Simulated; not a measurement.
# In2Se3: guest atoms put in, part 2 of 3

Aim: for In2Se3, relax the crystal, put K on empty sites and find the uptake energy and the swelling and put Ca on empty sites and find the uptake energy and the swelling.

DFT r2SCAN, scalar-relativistic, plane waves, PAW.

### 8 More of the same log: 1 K put on empty site 1 of 1 host cells, relaxed

Output, continued:

```text
SCF iter   1: F=—  HF=-29205.856860 eV  |F-HF|=—  |Δ(HF+E_count)|=         —  Δρ=2.59e-4  dr2=1.58e-4  dr2_τ=5.77e-4  ethr=2.03e-7  ⟨swp⟩=3.4  Hψ=9780  notcnv=0
preconditioner: auto → LDOS  [metal: Δε(μ)=0.120 eV  Ē_g=14.632 eV  σ=0.100 eV  W_gap=0.48  n_scr=38 (ndim 8)  ℏωp=21.0 eV  f_vac=0.065  D(μ)=2.45/eV (n_scr^D=4)  β→1.0]
SCF iter   2: F=—  HF=-29205.858015 eV  |F-HF|=—  |Δ(HF+E_count)|=   1.15e-3  Δρ=1.91e-4  dr2=1.31e-4  dr2_τ=3.43e-6  ethr=1.90e-7  ⟨swp⟩=2.3  Hψ=3079  notcnv=0
SCF iter   3: F=—  HF=-29205.857983 eV  |F-HF|=—  |Δ(HF+E_count)|=   3.20e-5  Δρ=6.22e-5  dr2=1.71e-5  dr2_τ=3.93e-7  ethr=1.58e-7  ⟨swp⟩=2.0  Hψ=3026  notcnv=0
SCF iter   4: F=—  HF=-29205.857982 eV  |F-HF|=—  |Δ(HF+E_count)|=   7.84e-7  Δρ=2.17e-5  dr2=1.90e-6  dr2_τ=1.17e-7  ethr=2.06e-8  ⟨swp⟩=2.0  Hψ=3015  notcnv=0
SCF iter   5: F=-29205.857982 eV  HF=-29205.857982 eV  |F-HF|=1.18e-7  |Δ(HF+E_count)|=   2.81e-7  Δρ=8.73e-6  dr2=1.42e-7  dr2_τ=5.40e-9  ethr=2.36e-10  ⟨swp⟩=5.0  Hψ=9974  notcnv=0
SCF 5 converged in 5 iterations: F = -29205.857982 eV  dr2 = 1.42e-7
relax step   5: F+E_penalty+E_count = -29205.85798185 eV  Δ(F+E_penalty+E_count) = -7.014e-4 eV  max|allowed force component| = 6.111e-3 eV/Å  Δτ_max = 0.0038 Å  P = -0.009 GPa  Ω = 159.336 Å³  energy of the carried Pulay correction = -8.609e-4 eV  (5 SCF iters, dr2 threshold 1.96e-7 eV, accepted)
Initial wavefunctions: pseudopotential atomic-orbital guess (no wavefunctions were taken with the density)
iter 1 solved again at ethr=7.25e-8 eV; its pass at ethr=3.10e-3 eV (dr2=6.01e-5 eV) is discarded
SCF iter   1: F=—  HF=-29205.858459 eV  |F-HF|=—  |Δ(HF+E_count)|=         —  Δρ=2.18e-4  dr2=2.21e-6  dr2_τ=4.62e-6  ethr=7.25e-8  ⟨swp⟩=3.0  Hψ=12853  notcnv=0
preconditioner: auto → LDOS  [metal: Δε(μ)=0.120 eV  Ē_g=14.630 eV  σ=0.100 eV  W_gap=0.48  n_scr=38 (ndim 8)  ℏωp=21.0 eV  f_vac=0.066  D(μ)=2.45/eV (n_scr^D=4)  β→1.0]
SCF iter   2: F=—  HF=-29205.859086 eV  |F-HF|=—  |Δ(HF+E_count)|=   6.27e-4  Δρ=9.62e-6  dr2=1.10e-7  dr2_τ=6.57e-9  ethr=2.67e-9  ⟨swp⟩=2.0  Hψ=3466  notcnv=0
SCF iter   3: F=—  HF=-29205.859086 eV  |F-HF|=—  |Δ(HF+E_count)|=   8.87e-8  Δρ=4.83e-6  dr2=3.44e-8  dr2_τ=2.71e-9  ethr=1.32e-10  ⟨swp⟩=2.0  Hψ=3543  notcnv=0
SCF iter   4: F=—  HF=-29205.859086 eV  |F-HF|=—  |Δ(HF+E_count)|=   1.55e-8  Δρ=1.62e-6  dr2=3.20e-9  dr2_τ=1.31e-10  ethr=4.14e-11  ⟨swp⟩=2.0  Hψ=3466  notcnv=0
SCF iter   5: F=-29205.859086 eV  HF=-29205.859086 eV  |F-HF|=2.84e-10  |Δ(HF+E_count)|=   1.41e-9  Δρ=3.49e-7  dr2=2.73e-10  dr2_τ=1.52e-11  ethr=1.67e-12  ⟨swp⟩=5.3  Hψ=7486  notcnv=0
SCF 6 converged in 5 iterations: F = -29205.859086 eV  dr2 = 2.73e-10
relax step   6: F+E_penalty+E_count = -29205.85908594 eV  Δ(F+E_penalty+E_count) = -1.104e-3 eV  max|allowed force component| = 6.124e-3 eV/Å  Δτ_max = 0.0000 Å  P = -0.002 GPa  Ω = 159.336 Å³  stress off target by 2.01e-2 GPa  SCF on the basis re-selected at this cell (its energy is not comparable with the rows above)  (5 SCF iters)
basis re-selected at this cell: Δ(F+E_penalty+E_count) = -1.104e-3 eV, ΔP = +0.007 GPa vs the last step (what re-selecting the basis moved, of the pressure what is left beyond the Pulay correction that the steps carried, after the strain that the cell walked since its last selection, with what the two solves' SCF thresholds leave and, on support functions, any second-order correction that the steps lacked; it is no measure of the basis error at this ecutwfc). This SCF's stress stands 2.01e-2 GPa from its target on what of the cell is left free (relax.cell.stress_tol is 2.40e-1 GPa) and its largest allowed force component is 6.12e-3 eV/Å (relax.f_tol is 3.25e-2 eV/Å): within both
SCF converged after 5 iterations
Free energy (F): -29205.859086 eV
Harris-Foulkes:  -29205.859086 eV  (|F-HF|=2.84e-10)
Internal energy: -29205.846826 eV  (E = F + TS)
E sigma→0 (E₀):  -29205.852956 eV
Entropy (-TS):   -0.012260 eV (-2.043 meV/atom)
Fermi energy:    8.436796 eV
--- Per-component energies (eV) ---
  E_band       = -1373.632233
  E_kinetic    = 1096.728372
  E_local      = -11327.284759  (includes V_loc(G=0)·N_el)
  E_nonlocal   = -1036.583821
  E_hartree    = 5300.556412
  E_xc         = -831.143128
  E_vxc        = -716.587222  (∫ρ·V_xc dr)
  E_paw        = -14933.181528  (= ΣΔE_a)
  E_vpaw       = -31.871892  (= ΣTr[D̂ρ^β])
  E_aug_tail   = -0.000609  (compensation charges beyond the density's cutoff)
  E_vtau       = 40.854254  (kinetic-family band-sum trace: ∫τ·v_τ [+ j·A + Jᵃ·Aᵃ] dr)
  E_ewald      = -7471.378360
  E_core_change = -3.559404  (= ΣΔE_core)
  E_smearing   = -0.012260  (= −TS)
  E_closure    = 0.000000  (closes the sum)
  Σ components = -29205.859086   (vs F -29205.859086, Δ=0.00e0)
--- Forces (eV/Å), atoms counted from 1 ---
  atom   1  In     0.00069996     0.00071949    -0.00287352
  atom   2  In    -0.00069996    -0.00071949     0.00287352
  atom   3  Se     0.00000000     0.00000000     0.00000000
  atom   4  Se     0.00063222     0.00105718    -0.00612395
  atom   5  Se    -0.00063222    -0.00105718     0.00612395
  atom   6  K      0.00000000     0.00000000     0.00000000
  max |Σ_I F_I| component: 0.00e0 eV/Å
--- Stress (GPa, compression-positive) ---
        0.004721       0.003811      -0.008856
        0.003811      -0.005706      -0.013988
       -0.008856      -0.013988      -0.005483
  P = ⅓ Tr σ = -0.0022 GPa (-0.022 kbar)
--- Band table (eV; the first three rows and the last of 40) ---
  k-point 0: bands = ["-40.4795", "-40.4793", "-40.4644", "-40.4639", "-40.4565", "-40.0770", "-40.0770", "-40.0769", "-40.0769", "-40.0619", "-40.0619", "-40.0618", "-40.0618", "-40.0541", "-40.0541", "-23.7604", "-7.1279", "-7.1278", "-7.1049", "-7.1047", "-7.0796", "-7.0760", "-7.0481", "-7.0481", "-7.0273", "-7.0271", "-6.7237", "-6.4419", "-6.4418", "-6.2534", "-5.2859", "-5.2235", "1.9837", "3.5976", "6.2215", "6.2257", "6.3460", "6.5003", "6.5020", "6.6533", "6.6569", "7.7552", "9.9252", "10.2743", "12.0373", "12.0457", "12.0769", "12.9371", "13.7257", "13.7389"]
  k-point 1: bands = ["-40.4795", "-40.4793", "-40.4644", "-40.4639", "-40.4565", "-40.0770", "-40.0770", "-40.0769", "-40.0769", "-40.0619", "-40.0619", "-40.0618", "-40.0618", "-40.0541", "-40.0541", "-23.7604", "-7.1279", "-7.1278", "-7.1049", "-7.1048", "-7.0790", "-7.0764", "-7.0482", "-7.0482", "-7.0273", "-7.0271", "-6.7603", "-6.4419", "-6.4418", "-6.1151", "-5.6013", "-5.0046", "1.8750", "3.9284", "5.7405", "6.2132", "6.2174", "6.5744", "6.5779", "6.5852", "6.5871", "8.4849", "9.5398", "10.3287", "11.8655", "12.1404", "12.1494", "13.0807", "13.4152", "13.4265"]
  k-point 2: bands = ["-40.4794", "-40.4793", "-40.4644", "-40.4639", "-40.4565", "-40.0770", "-40.0770", "-40.0769", "-40.0769", "-40.0619", "-40.0619", "-40.0618", "-40.0618", "-40.0541", "-40.0541", "-23.7561", "-7.2387", "-7.1782", "-7.1180", "-7.0969", "-7.0681", "-7.0625", "-7.0514", "-7.0434", "-7.0365", "-7.0235", "-6.6359", "-6.5312", "-6.4540", "-6.0396", "-5.1618", "-4.9802", "2.0998", "3.2970", "5.1435", "5.3411", "5.7075", "5.8383", "6.3351", "6.3396", "6.6660", "9.0686", "9.5162", "11.3535", "11.9250", "12.2204", "12.6278", "12.8242", "13.6814", "13.7573"]
  k-point 39: bands = ["-40.4794", "-40.4791", "-40.4645", "-40.4639", "-40.4564", "-40.0770", "-40.0770", "-40.0767", "-40.0767", "-40.0619", "-40.0619", "-40.0618", "-40.0618", "-40.0540", "-40.0540", "-23.7432", "-7.5032", "-7.3159", "-7.1134", "-7.0832", "-7.0788", "-7.0620", "-7.0276", "-7.0091", "-7.0086", "-7.0000", "-6.7189", "-6.4908", "-6.4604", "-5.2323", "-4.7298", "-4.3760", "1.3528", "2.5064", "3.0187", "4.8154", "4.8198", "5.0045", "5.7288", "6.2862", "6.4992", "7.4261", "9.6036", "10.8899", "11.6658", "12.8483", "12.8718", "12.9906", "13.8445", "14.4631"]
--- Relaxed structure (5 steps of the walk, 5 accepted, 1 SCFs on fresh bases) ---
  F+E_penalty+E_count = -29205.85908594 eV   max|allowed force component| = 6.124e-3 eV/Å   (the final SCF, on the basis selected at the relaxed cell)
  cell:  # Å, volume = 159.3361 Å³
    - [4.098462989211062, -1.40399086690009e-5, -0.002229976550627769]
    - [2.047563983958896, 3.5514047133154905, -0.004545095238819723]
    - [0.010851430595485073, 0.018388332437105106, 10.946904155306957]
  atoms:
    - { symbol: In, position: [0.3332625259491147, 0.3331988168164055, 0.8432886282147974] }
    - { symbol: In, position: [0.666737474050885, 0.666801183183594, 0.15671137178520234] }
    - { symbol: Se, position: [9.497994354644083e-36, 1.2037062152420224e-35, -1.3877787807814455e-17] }
    - { symbol: Se, position: [0.33339260319207353, 0.33326968788902533, 0.2905728497526058] }
    - { symbol: Se, position: [0.6666073968079261, 0.6667303121109743, 0.709427150247394] }
    - { symbol: K, position: [-3.4220131069073734e-19, -4.336808689942018e-19, 0.49999999999999994] }
```

Run time: 1.9 min. Hardware: 2 threads of Arm Neoverse V2, shared host; peak memory 0.91 GiB.

Step by step:

| step | energy from step 1 (eV/cell) | largest force component (eV/Å) | pressure (GPa) | volume (Å³) |
| --- | --- | --- | --- | --- |
| 1 | 0.0000 | 1.7639 | 4.76 | 148.82 |
| 2 | -0.3302 | 0.6765 | 0.12 | 156.90 |
| 3 | -0.3821 | 0.1402 | -0.58 | 162.50 |
| 4 | -0.4078 | 0.0044 | -0.21 | 160.04 |
| 5 | -0.4085 | 0.0061 | -0.01 | 159.34 |
| 6 | -0.4096 | 0.0061 | 0.00 | 159.34 |

Step 1 is the start. Step 6 repeats the geometry before on a plane-wave basis chosen anew for that cell, so the energy can jump there without any move; the table keeps such jumps.

| input's cell | before | after | change |
| --- | --- | --- | --- |
| a (Å) | 3.975 | 4.098 | +3.1 % |
| b (Å) | 3.976 | 4.099 | +3.1 % |
| c (Å) | 10.870 | 10.947 | +0.7 % |
| α (°) | 89.83 | 89.95 | +0.12° |
| β (°) | 89.91 | 89.97 | +0.06° |
| volume (Å³/atom) | 24.80 | 26.56 | +7.1 % |

The largest move, 0.17 Å, apart from the change of the cell, is shared by several atoms, In1 among them.

### 9 Relaxing cell and atoms

File input.yaml:

```yaml
crystal:
  lattice:
    - [4.0984629892, -1.40399e-05, -0.0022299766]
    - [2.047563984, 3.5514047133, -0.0045450952]
    - [0.0108514306, 0.0183883324, 10.9469041553]
  atoms:
    - { symbol: In, position: [0.3332625259, 0.3331988168, 0.8432886282] }
    - { symbol: In, position: [0.6667374741, 0.6668011832, 0.1567113718] }
    - { symbol: Se, position: [0.0, 0.0, 0.0] }
    - { symbol: Se, position: [0.3333926032, 0.3332696879, 0.2905728498] }
    - { symbol: Se, position: [0.6666073968, 0.6667303121, 0.7094271502] }
    - { symbol: K, position: [0.0, 0.0, 0.5] }
basis:
  ecutwfc: 500
kpoints:
  mp_grid: { grid: [8, 8, 4] }
hamiltonian:
  xc: r2scan
scf:
  occupations: { method: gaussian, width: 0.1 }
output:
  forces: true
  stress: true
  eigenvalues: true
relax:
  adjacent_minimum: "off"
  f_tol: 0.025
  max_steps: 70
  cell: { stress_tol: 0.12 }
```

The run is started by

```
dft run input.yaml --threads 2 --pin off --max-ram 5120MiB --backend cpu --events-out ev --progress --plain --runs-dir out
```

Standard output, shortened:

```text
Warning: RAYON_NUM_THREADS=2 ignored (pool sized by the plan → 2); use --threads N
[...]
[... 5 set-up lines as earlier in the session ...]
[...]
Crystal: 6 atoms, lattice volume = 159.336 Å³
[...]
relax step   3: F+E_penalty+E_count = -29205.82982210 eV  Δ(F+E_penalty+E_count) = -9.987e-4 eV  max|allowed force component| = 4.195e-3 eV/Å  Δτ_max = 0.0105 Å  P = +0.017 GPa  Ω = 159.621 Å³  energy of the carried Pulay correction = -2.241e-5 eV  (7 SCF iters, dr2 threshold 1.51e-7 eV, accepted)
[...]
SCF iter   1: F=—  HF=-29205.829759 eV  |F-HF|=—  |Δ(HF+E_count)|=         —  Δρ=1.96e-5  dr2=3.04e-8  dr2_τ=2.13e-8  ethr=6.68e-8  ⟨swp⟩=3.0  Hψ=43095  notcnv=0
[...]
```

### 10 The log goes on: 1 K put on empty site 1 of 1 host cells, relaxed

The log, continued:

```text
SCF iter   2: F=—  HF=-29205.829845 eV  |F-HF|=—  |Δ(HF+E_count)|=   8.66e-5  Δρ=1.40e-6  dr2=7.13e-9  dr2_τ=2.40e-10  ethr=3.66e-11  ⟨swp⟩=2.3  Hψ=11788  notcnv=0
SCF iter   3: F=—  HF=-29205.829845 eV  |F-HF|=—  |Δ(HF+E_count)|=   2.10e-9  Δρ=1.03e-6  dr2=2.52e-9  dr2_τ=6.31e-11  ethr=8.59e-12  ⟨swp⟩=2.0  Hψ=11439  notcnv=0
SCF iter   4: F=—  HF=-29205.829845 eV  |F-HF|=—  |Δ(HF+E_count)|=  7.57e-10  Δρ=4.24e-7  dr2=4.50e-10  dr2_τ=4.47e-11  ethr=3.04e-12  ⟨swp⟩=2.0  Hψ=9971  notcnv=0
SCF iter   5: F=-29205.829845 eV  HF=-29205.829845 eV  |F-HF|=0.00e0  |Δ(HF+E_count)|=  2.26e-10  Δρ=1.31e-7  dr2=3.24e-11  dr2_τ=3.79e-12  ethr=1.00e-12  ⟨swp⟩=5.7  Hψ=22100  notcnv=0
SCF 4 converged in 5 iterations: F = -29205.829845 eV  dr2 = 3.24e-11
relax step   4: F+E_penalty+E_count = -29205.82984525 eV  Δ(F+E_penalty+E_count) = -2.314e-5 eV  max|allowed force component| = 4.203e-3 eV/Å  Δτ_max = 0.0000 Å  P = +0.017 GPa  Ω = 159.621 Å³  stress off target by 3.37e-2 GPa  SCF on the basis re-selected at this cell (its energy is not comparable with the rows above)  (5 SCF iters)
basis re-selected at this cell: Δ(F+E_penalty+E_count) = -2.314e-5 eV, ΔP = +0.000 GPa vs the last step (what re-selecting the basis moved, of the pressure what is left beyond the Pulay correction that the steps carried, after the strain that the cell walked since its last selection, with what the two solves' SCF thresholds leave and, on support functions, any second-order correction that the steps lacked; it is no measure of the basis error at this ecutwfc). This SCF's stress stands 3.37e-2 GPa from its target on what of the cell is left free (relax.cell.stress_tol is 1.20e-1 GPa) and its largest allowed force component is 4.20e-3 eV/Å (relax.f_tol is 2.50e-2 eV/Å): within both
SCF converged after 5 iterations
Free energy (F): -29205.829845 eV
Harris-Foulkes:  -29205.829845 eV  (|F-HF|=0.00e0)
Internal energy: -29205.814166 eV  (E = F + TS)
E sigma→0 (E₀):  -29205.822006 eV
Entropy (-TS):   -0.015679 eV (-2.613 meV/atom)
Fermi energy:    8.598784 eV
--- Per-component energies (eV) ---
  E_band       = -1375.126261
  E_kinetic    = 1096.736438
  E_local      = -11360.117531  (includes V_loc(G=0)·N_el)
  E_nonlocal   = -1036.588373
  E_hartree    = 5316.216403
  E_xc         = -831.132578
  E_vxc        = -716.585526  (∫ρ·V_xc dr)
  E_paw        = -14933.177945  (= ΣΔE_a)
  E_vpaw       = -31.868882  (= ΣTr[D̂ρ^β])
  E_aug_tail   = -0.000614  (compensation charges beyond the density's cutoff)
  E_vtau       = 40.865558  (kinetic-family band-sum trace: ∫τ·v_τ [+ j·A + Jᵃ·Aᵃ] dr)
  E_ewald      = -7454.190562
  E_core_change = -3.559404  (= ΣΔE_core)
  E_smearing   = -0.015679  (= −TS)
  E_closure    = 0.000000  (closes the sum)
  Σ components = -29205.829845   (vs F -29205.829845, Δ=0.00e0)
--- Forces (eV/Å), atoms counted from 1 ---
  atom   1  In     0.00034173     0.00037681     0.00138861
  atom   2  In    -0.00034173    -0.00037681    -0.00138861
  atom   3  Se     0.00000000     0.00000000     0.00000000
  atom   4  Se    -0.00004935     0.00010251     0.00420263
  atom   5  Se     0.00004935    -0.00010251    -0.00420263
  atom   6  K      0.00000000     0.00000000     0.00000000
  max |Σ_I F_I| component: 0.00e0 eV/Å
--- Stress (GPa, compression-positive) ---
        0.027994       0.005105      -0.006681
        0.005105       0.014340      -0.009751
       -0.006681      -0.009751       0.008926
  P = ⅓ Tr σ = 0.0171 GPa (0.171 kbar)
--- Band table (eV; the first three rows and the last of 132) ---
  k-point 0: bands = ["-40.5007", "-40.5007", "-40.4783", "-40.4781", "-40.4680", "-40.0960", "-40.0960", "-40.0960", "-40.0960", "-40.0788", "-40.0788", "-40.0788", "-40.0788", "-40.0703", "-40.0703", "-23.7922", "-7.1444", "-7.1444", "-7.1205", "-7.1205", "-7.0969", "-7.0926", "-7.0648", "-7.0647", "-7.0427", "-7.0426", "-6.7453", "-6.4754", "-6.4753", "-6.2731", "-5.3024", "-5.2262", "2.0043", "3.6123", "6.1732", "6.1747", "6.3674", "6.4590", "6.4602", "6.6114", "6.6137", "7.7224", "9.8659", "10.2081", "11.9711", "11.9767", "12.0568", "12.9043", "13.6898", "13.6981"]
  k-point 1: bands = ["-40.5007", "-40.5007", "-40.4783", "-40.4781", "-40.4680", "-40.0960", "-40.0960", "-40.0960", "-40.0960", "-40.0788", "-40.0788", "-40.0788", "-40.0788", "-40.0703", "-40.0703", "-23.7922", "-7.1444", "-7.1444", "-7.1205", "-7.1205", "-7.0966", "-7.0928", "-7.0648", "-7.0648", "-7.0427", "-7.0426", "-6.7647", "-6.4754", "-6.4753", "-6.2106", "-5.4880", "-5.0812", "1.9472", "3.7688", "6.0409", "6.1692", "6.1708", "6.4828", "6.4843", "6.5903", "6.5924", "8.0889", "9.7078", "10.2380", "11.9391", "12.0192", "12.0250", "12.9798", "13.5263", "13.5339"]
  k-point 2: bands = ["-40.5007", "-40.5007", "-40.4783", "-40.4781", "-40.4680", "-40.0960", "-40.0960", "-40.0960", "-40.0960", "-40.0788", "-40.0788", "-40.0788", "-40.0788", "-40.0703", "-40.0703", "-23.7922", "-7.1444", "-7.1444", "-7.1206", "-7.1205", "-7.0962", "-7.0931", "-7.0648", "-7.0648", "-7.0427", "-7.0426", "-6.7816", "-6.4754", "-6.4753", "-6.1378", "-5.6086", "-5.0140", "1.8957", "3.9419", "5.7574", "6.1654", "6.1671", "6.5323", "6.5347", "6.5433", "6.5446", "8.4489", "9.4982", "10.2592", "11.8426", "12.0738", "12.0797", "13.0328", "13.3765", "13.3836"]
  k-point 131: bands = ["-40.5007", "-40.5004", "-40.4784", "-40.4781", "-40.4679", "-40.0960", "-40.0960", "-40.0957", "-40.0957", "-40.0788", "-40.0788", "-40.0788", "-40.0788", "-40.0702", "-40.0702", "-23.7757", "-7.5198", "-7.3298", "-7.1308", "-7.0989", "-7.0950", "-7.0770", "-7.0444", "-7.0256", "-7.0253", "-7.0162", "-6.7447", "-6.5229", "-6.4914", "-5.2569", "-4.7491", "-4.3953", "1.3222", "2.4921", "3.0044", "4.7644", "4.8297", "5.0027", "5.6946", "6.2889", "6.4777", "7.4095", "9.5970", "10.8747", "11.6533", "12.8397", "12.8867", "13.0001", "13.8547", "14.4587"]
--- Relaxed structure (3 steps of the walk, 3 accepted, 1 SCFs on fresh bases) ---
  F+E_penalty+E_count = -29205.82984525 eV   max|allowed force component| = 4.203e-3 eV/Å   (the final SCF, on the basis selected at the relaxed cell)
  cell:  # Å, volume = 159.6207 Å³
    - [4.110838052476505, 0.0002653616378400042, -0.0027177177816795645]
    - [2.0539886647987635, 3.5617093731211176, -0.005462969595377545]
    - [0.00955839142923617, 0.016320381800842148, 10.902234156803456]
  atoms:
    - { symbol: In, position: [0.333296232065134, 0.33325804386564845, 0.8438438739892976] }
    - { symbol: In, position: [0.666703767934866, 0.6667419561343517, 0.15615612601070228] }
    - { symbol: Se, position: [0.0, 0.0, 0.0] }
    - { symbol: Se, position: [0.3333691191578455, 0.3333231825236244, 0.2896558972065023] }
    - { symbol: Se, position: [0.6666308808421547, 0.6666768174763756, 0.7103441027934976] }
    - { symbol: K, position: [-3.7269449679189215e-20, 4.336808689942018e-19, 0.49999999999999994] }
```

Run time: 3.8 min. Hardware: 2 threads of Arm Neoverse V2, shared host; peak memory 1.3 GiB.

The steps of the relaxation:

```csv
step,energy from step 1 (eV/cell),largest force component (eV/Å),pressure (GPa),volume (Å³)
1,0.0000,0.0347,0.05,159.34
2,-0.0004,0.0421,0.09,159.60
3,-0.0014,0.0042,0.02,159.62
4,-0.0014,0.0042,0.02,159.62
```

Step 1 is the start. Step 4 repeats the geometry before on a plane-wave basis chosen anew for that cell, so the energy can jump there without any move; the table keeps such jumps.

| input's cell | before | after | change |
| --- | --- | --- | --- |
| a (Å) | 4.098 | 4.111 | +0.3 % |
| b (Å) | 4.099 | 4.112 | +0.3 % |
| c (Å) | 10.947 | 10.902 | -0.4 % |
| α (°) | 89.95 | 89.98 | +0.02° |
| β (°) | 89.97 | 89.99 | +0.01° |
| volume (Å³/atom) | 26.56 | 26.60 | +0.2 % |

The largest move, 0.01 Å, apart from the change of the cell, is shared by several atoms, Se5 among them.

(Part 2 of 3 ends here.)
